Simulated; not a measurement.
# C2H6AlN: a spread of methods and bases, part 2 of 2

Gaussian basis; the settings change from run to run.

## 7. wB97X-V/STO-3G

Options: density fitting with cc-pVTZ-jkfit.

The input, in.yaml:

```yaml
crystal:
  periodic: [false, false, false]
  atoms:
    - {symbol: C, position_ang: [-1.255569, -0.183631, -0.625165]}
    - {symbol: C, position_ang: [-0.023185, -0.247101, -0.083136]}
    - {symbol: N, position_ang: [0.793577, -1.352853, -0.200996]}
    - {symbol: Al, position_ang: [0.467856, 1.337820, 0.934597]}
    - {symbol: H, position_ang: [-1.676572, -0.984283, -1.233288]}
    - {symbol: H, position_ang: [-1.887719, 0.680107, -0.459680]}
    - {symbol: H, position_ang: [1.779304, -1.225303, -0.057077]}
    - {symbol: H, position_ang: [0.571661, -2.029387, -0.915908]}
    - {symbol: H, position_ang: [1.933183, 1.476779, 1.540572]}
    - {symbol: H, position_ang: [-0.619235, 2.476651, 1.102979]}
basis:
  gaussian: {orbitals: STO-3G, fitting: {mean_field: cc-pVTZ-jkfit}}
hamiltonian: {xc: {name: wB97X-V}}
output: {forces: true}
```

Started as:

```
> dft run in.yaml --threads 2 --pin off --events-out ev --progress --plain --max-ram 4352MiB
```

Log:

```text
Functional definition: wB97X-V
  name "wB97X-V"
  cite "Mardirossian & Head-Gordon, Phys. Chem. Chem. Phys. 16, 9904 (2014) doi:10.1039/C3CP54374A"
  cite "Becke, J. Chem. Phys. 107, 8554 (1997) doi:10.1063/1.475007"
  cite "Vydrov & Van Voorhis, J. Chem. Phys. 133, 244103 (2010) doi:10.1063/1.3521275"
  parameter omega = 0.3/bohr
  parameter cx = 0.167
  parameter cx1 = 0.603
  parameter cx2 = 1.194
  parameter css0 = 0.556
  parameter css1 = -0.257
  parameter cos0 = 1.219
  parameter cos1 = -1.850
  parameter b = 6.0
  parameter c = 0.01
  exchange = spin_sum(e_x_unif_sr(omega)*poly(b97_u_x, 1 - cx, cx1, cx2)) + cx*exact_x_sr(omega) + exact_x_lr(omega)
  correlation = spin_sum(e_c_pw_same_spin*poly(b97_u_same, css0, css1))
      + integral(e_c_pw_opposite_spin*poly(b97_u_opposite, cos0, cos1)) + vv10(b, c)
538 factors; integrals over basis functions are off by at most 8.7e-4 eV
538 factors; integrals over basis functions are off by at most 3.0e-7 eV
mean field evaluation 1: about -10129.0635 eV, gradient 1.8e1 eV
mean field evaluation 2: about -10130.0811 eV, gradient 7.6e0 eV
mean field evaluation 4: about -10130.2399 eV, gradient 8.0e-1 eV
mean field evaluation 8: about -10130.2429 eV, gradient 5.2e-3 eV
mean field -10130.24286610 eV, -372.2795588041 hartree, gradient 2.3e-5 eV, S^2 0.000000; 0 other end points of the search recorded, 0 dependent functions left out
the calculation of the forces begins
reference -10130.24286491 eV, -372.2795587602 hartree; 19, 19 occupied and 11, 11 virtual orbitals, 538 factors
Total energy: -10130.24286491 eV, -372.2795587602 hartree
Atom 0 at    -1.255569    -0.183631    -0.625165 Å, force     0.403203    -0.479016    -0.040115 eV/Å
Atom 1 at    -0.023185    -0.247101    -0.083136 Å, force    -1.229555     2.899295     0.731171 eV/Å
Atom 2 at     0.793577    -1.352853    -0.200996 Å, force    -0.236945    -0.828330     0.758240 eV/Å
Atom 3 at     0.467856     1.337820     0.934597 Å, force     0.476048     0.683610     0.549423 eV/Å
Atom 4 at    -1.676572    -0.984283    -1.233288 Å, force    -0.124699    -0.092459    -0.101896 eV/Å
Atom 5 at    -1.887719     0.680107    -0.459680 Å, force    -0.242757     0.212901    -0.019551 eV/Å
Atom 6 at     1.779304    -1.225303    -0.057077 Å, force     1.712874     0.149082     0.148255 eV/Å
Atom 7 at     0.571661    -2.029387    -0.915908 Å, force    -0.264028    -1.045907    -1.097075 eV/Å
Atom 8 at     1.933183     1.476779     1.540572 Å, force    -1.733790    -0.177832    -0.729928 eV/Å
Atom 9 at    -0.619235     2.476651     1.102979 Å, force     1.239650    -1.321342    -0.198523 eV/Å
Dipole moment:     0.319627     0.004489    -0.055276 e Å
```

It took 3.4 s on 2 threads of Arm Neoverse V1, shared host.

Largest force 3.233 eV/Å, dipole 1.56 D.

## 8. revPBE0/aug-cc-pVTZ

Set apart from the defaults: charge +1, multiplicity 2, D4 dispersion.

in.yaml, as its differences from that of step 7:

```diff
@@ -14,4 +14,6 @@
 basis:
-  gaussian: {orbitals: STO-3G, fitting: {mean_field: cc-pVTZ-jkfit}}
-hamiltonian: {xc: {name: wB97X-V}}
+  gaussian: {orbitals: aug-cc-pVTZ}
+total_charge: 1
+magnetization: {spin_polarized: true, initial_magnetization: 1}
+hamiltonian: {xc: {name: revPBE0}, dispersion: d4}
 output: {forces: true}
```

Same command.

Log:

```text
Functional definition: revPBE0
  name "revPBE0"
  cite "Zhang & Yang, Phys. Rev. Lett. 80, 890 (1998) doi:10.1103/PhysRevLett.80.890"
  cite "Adamo & Barone, J. Chem. Phys. 110, 6158 (1999) doi:10.1063/1.478522"
  cite "Perdew, Burke & Ernzerhof, Phys. Rev. Lett. 77, 3865 (1996) doi:10.1103/PhysRevLett.77.3865"
  parameter a = 0.25
  parameter kappa = 1.245
  parameter beta = 0.06672455060314922
  exchange = (1 - a)*pbe_x(kappa = kappa, mu = beta*pi^2/3) + a*exact_x
  correlation = pbe_c(beta = beta)
1338 factors; their error is unknown
mean field evaluation 1: about -10225.5435 eV, gradient 6.5e1 eV
mean field evaluation 2: about -10094.4652 eV, gradient 1.4e2 eV
mean field evaluation 4: about -10245.3937 eV, gradient 2.0e1 eV
mean field evaluation 8: about -10248.1751 eV, gradient 7.1e-1 eV
mean field evaluation 16: about -10248.1829 eV, gradient 1.1e-3 eV
mean field -10248.18285447 eV, -376.6137734338 hartree, gradient 3.4e-5 eV, S^2 0.769912; 0 other end points of the search recorded, 0 dependent functions left out
the calculation of the forces begins
reference -10248.18290425 eV, -376.6137752634 hartree; 19, 18 occupied and 307, 308 virtual orbitals, 1338 factors
Total energy: -10248.54784759 eV, -376.6271866836 hartree
Atom 0 at    -1.255569    -0.183631    -0.625165 Å, force    -2.123315    -0.900486    -1.267134 eV/Å
Atom 1 at    -0.023185    -0.247101    -0.083136 Å, force     2.998826    -1.725281     0.991030 eV/Å
Atom 2 at     0.793577    -1.352853    -0.200996 Å, force    -1.651276     2.261021    -1.114658 eV/Å
Atom 3 at     0.467856     1.337820     0.934597 Å, force     0.893501     1.591052     1.197573 eV/Å
Atom 4 at    -1.676572    -0.984283    -1.233288 Å, force    -0.073404     0.025318    -0.011888 eV/Å
Atom 5 at    -1.887719     0.680107    -0.459680 Å, force     0.010495     0.078593    -0.043442 eV/Å
Atom 6 at     1.779304    -1.225303    -0.057077 Å, force     0.383231    -0.123042     0.574864 eV/Å
Atom 7 at     0.571661    -2.029387    -0.915908 Å, force    -0.188612    -0.613903     0.067214 eV/Å
Atom 8 at     1.933183     1.476779     1.540572 Å, force    -0.123875    -0.289598    -0.195239 eV/Å
Atom 9 at    -0.619235     2.476651     1.102979 Å, force    -0.125571    -0.303673    -0.198321 eV/Å
Dipole moment:    -0.029736    -0.651116    -0.480783 e Å
```

Wall time 20 s (2 threads of Arm Neoverse V1, shared host); peak memory 1.2 GiB.

Largest force 3.599 eV/Å, ⟨S²⟩ 0.770.

## 9. RPBE/def2-TZVPD

Set apart from the defaults: unrestricted orbitals, D4 dispersion.

in.yaml, as its differences from that of step 8:

```diff
@@ -14,6 +14,4 @@
 basis:
-  gaussian: {orbitals: aug-cc-pVTZ}
-total_charge: 1
-magnetization: {spin_polarized: true, initial_magnetization: 1}
-hamiltonian: {xc: {name: revPBE0}, dispersion: d4}
-output: {forces: true}
+  gaussian: {orbitals: def2-TZVPD}
+magnetization: {spin_polarized: true, initial_magnetization: 0}
+hamiltonian: {xc: {name: RPBE}, dispersion: d4}
```

Launched as before.

Log:

```text
Functional definition: RPBE
  name "RPBE"
  cite "Hammer, Hansen & Nørskov, Phys. Rev. B 59, 7413 (1999) doi:10.1103/PhysRevB.59.7413"
  cite "Perdew, Burke & Ernzerhof, Phys. Rev. Lett. 77, 3865 (1996) doi:10.1103/PhysRevLett.77.3865"
  parameter kappa = 0.804
  parameter beta = 0.06672455060314922
  exchange = rpbe_x(kappa = kappa, mu = beta*pi^2/3)
  correlation = pbe_c(beta = beta)
1097 factors; their error is unknown
mean field evaluation 1: about -10245.8187 eV, gradient 5.3e1 eV
mean field evaluation 2: about -10182.8753 eV, gradient 1.1e2 eV
mean field evaluation 4: about -10258.5226 eV, gradient 9.0e0 eV
mean field evaluation 8: about -10258.9403 eV, gradient 1.7e-1 eV
mean field evaluation 16: about -10258.9226 eV, gradient 4.8e-3 eV
mean field -10258.92261135 eV, -377.0084522197 hartree, gradient 4.5e-5 eV, S^2 0.000000; 0 other end points of the search recorded, 0 dependent functions left out
reference -10258.92266372 eV, -377.0084541442 hartree; 19, 19 occupied and 189, 189 virtual orbitals, 1097 factors
Total energy: -10259.59546587 eV, -377.0331791671 hartree
```

It took 6 s on 2 threads of Arm Neoverse V1, shared host.

⟨S²⟩ 0.000.

## 10. PBEsol/def2-SVPD

This run has atoms shaken by 0.15 Å, a point charge of -1.00 e beside it.

The input, in.yaml:

```yaml
crystal:
  periodic: [false, false, false]
  atoms:
    - {symbol: C, position_ang: [-1.153015, -0.156603, -0.580919]}
    - {symbol: C, position_ang: [-0.032692, -0.441392, -0.097675]}
    - {symbol: N, position_ang: [0.933691, -1.368870, -0.143920]}
    - {symbol: Al, position_ang: [0.423149, 1.426494, 0.930329]}
    - {symbol: H, position_ang: [-1.677960, -0.904864, -1.053817]}
    - {symbol: H, position_ang: [-1.782907, 0.759339, -0.660958]}
    - {symbol: H, position_ang: [1.772691, -1.209623, 0.266311]}
    - {symbol: H, position_ang: [0.849828, -1.849699, -1.098804]}
    - {symbol: H, position_ang: [1.899815, 1.551164, 1.784440]}
    - {symbol: H, position_ang: [-0.798024, 2.716297, 1.097063]}
basis:
  gaussian: {orbitals: def2-SVPD, point_charges: [{charge: -1.00, position_ang: [5.905, -0.217, 0.852]}]}
hamiltonian: {xc: {name: PBEsol}}
output: {forces: true}
```

Same command.

Log:

```text
Functional definition: PBEsol
  name "PBEsol"
  cite "Perdew et al., Phys. Rev. Lett. 100, 136406 (2008) doi:10.1103/PhysRevLett.100.136406"
  cite "Perdew, Burke & Ernzerhof, Phys. Rev. Lett. 77, 3865 (1996) doi:10.1103/PhysRevLett.77.3865"
  parent pbesol
  exchange = pbesol_x
  correlation = pbesol_c
1126 factors; their error is unknown
mean field evaluation 1: about -10201.9394 eV, gradient 6.9e1 eV
mean field evaluation 2: about -10134.3828 eV, gradient 1.5e2 eV
mean field evaluation 4: about -10213.5536 eV, gradient 1.9e1 eV
mean field evaluation 8: about -10214.4795 eV, gradient 1.6e-1 eV
mean field evaluation 16: about -10214.4079 eV, gradient 1.8e-3 eV
mean field -10214.40792828 eV, -375.3725677898 hartree, gradient 7.4e-5 eV, S^2 0.000000; 0 other end points of the search recorded, 0 dependent functions left out
the calculation of the forces begins
reference -10214.40798502 eV, -375.3725698750 hartree; 19, 19 occupied and 113, 113 virtual orbitals, 1126 factors
Total energy: -10214.40798502 eV, -375.3725698750 hartree
Atom 0 at    -1.153015    -0.156603    -0.580919 Å, force    -5.770314     1.654557    -2.538496 eV/Å
Atom 1 at    -0.032692    -0.441392    -0.097675 Å, force     6.938425     4.195778     5.199198 eV/Å
Atom 2 at     0.933691    -1.368870    -0.143920 Å, force    -4.813514    -2.530138    -4.052481 eV/Å
Atom 3 at     0.423149     1.426494     0.930329 Å, force     0.122337    -0.388258     0.315993 eV/Å
Atom 4 at    -1.677960    -0.904864    -1.053817 Å, force    -1.824581    -2.619111    -2.109944 eV/Å
Atom 5 at    -1.782907     0.759339    -0.660958 Å, force     0.653135     0.156133     0.868992 eV/Å
Atom 6 at     1.772691    -1.209623     0.266311 Å, force     3.770833     0.560992     1.401174 eV/Å
Atom 7 at     0.849828    -1.849699    -1.098804 Å, force     1.017518     0.057699     1.728389 eV/Å
Atom 8 at     1.899815     1.551164     1.784440 Å, force    -0.919580     0.074691    -0.476236 eV/Å
Atom 9 at    -0.798024     2.716297     1.097063 Å, force     0.915335    -1.122027    -0.296399 eV/Å
Dipole moment:     0.528336    -0.270501    -0.212366 e Å
```

Wall time 2.3 s (2 threads of Arm Neoverse V1, shared host).

Largest force 9.632 eV/Å, dipole 3.03 D.

## 11. All runs side by side

| level | charge | multiplicity | geometry | functions | energy (eV) | time |
| --- | --- | --- | --- | --- | --- | --- |
| PBE/def2-TZVPD | 0 | 1 | relaxed | 208 | -10250.715 | 16 s |
| B2PLYP/def2-TZVPP | 0 | 1 | scaled | 219 | -10252.372 | 64 s |
| wB97M-V/6-31++G** | 0 | 1 | relaxed | 116 | -10255.284 | 8 s |
| RPA/aug-pcseg-2 | 0 | 1 | shaken | 326 | -10246.294 | 27 s |
| B2PLYP/cc-pVDZ | 0 | 1 | relaxed | 90 | -10250.276 | 9.5 s |
| wB97X-V/STO-3G | 0 | 1 | relaxed | 30 | -10130.243 | 3.4 s |
| revPBE0/aug-cc-pVTZ | 1 | 2 | relaxed | 326 | -10248.548 | 20 s |
| RPBE/def2-TZVPD | 0 | 1 | relaxed | 208 | -10259.595 | 6 s |
| PBEsol/def2-SVPD | 0 | 1 | shaken, point charge | 132 | -10214.408 | 2.3 s |

## 12. Summary of results

This closing draws on all 2 parts.

| quantity | value |
| --- | --- |
| runs | 9 |
| quickest | PBEsol/def2-SVPD, 2.3 s |
| slowest | B2PLYP/def2-TZVPP, 64 s |
| spread of total energies, same state and geometry | 129.4 eV |
| dipole, same state and geometry | 1.56 to 1.68 D |

What this shows: B2PLYP/def2-TZVPP took 28 times as long as PBEsol/def2-SVPD. The jobs differ in tasks and options as well as level. The totals spread over 129 eV; they can't be compared across methods or bases. At the PBE0-D4/def2-TZVP geometry and in the same state, runs without warnings or point charges leave forces up to 3.23 eV/Å (wB97X-V/STO-3G).
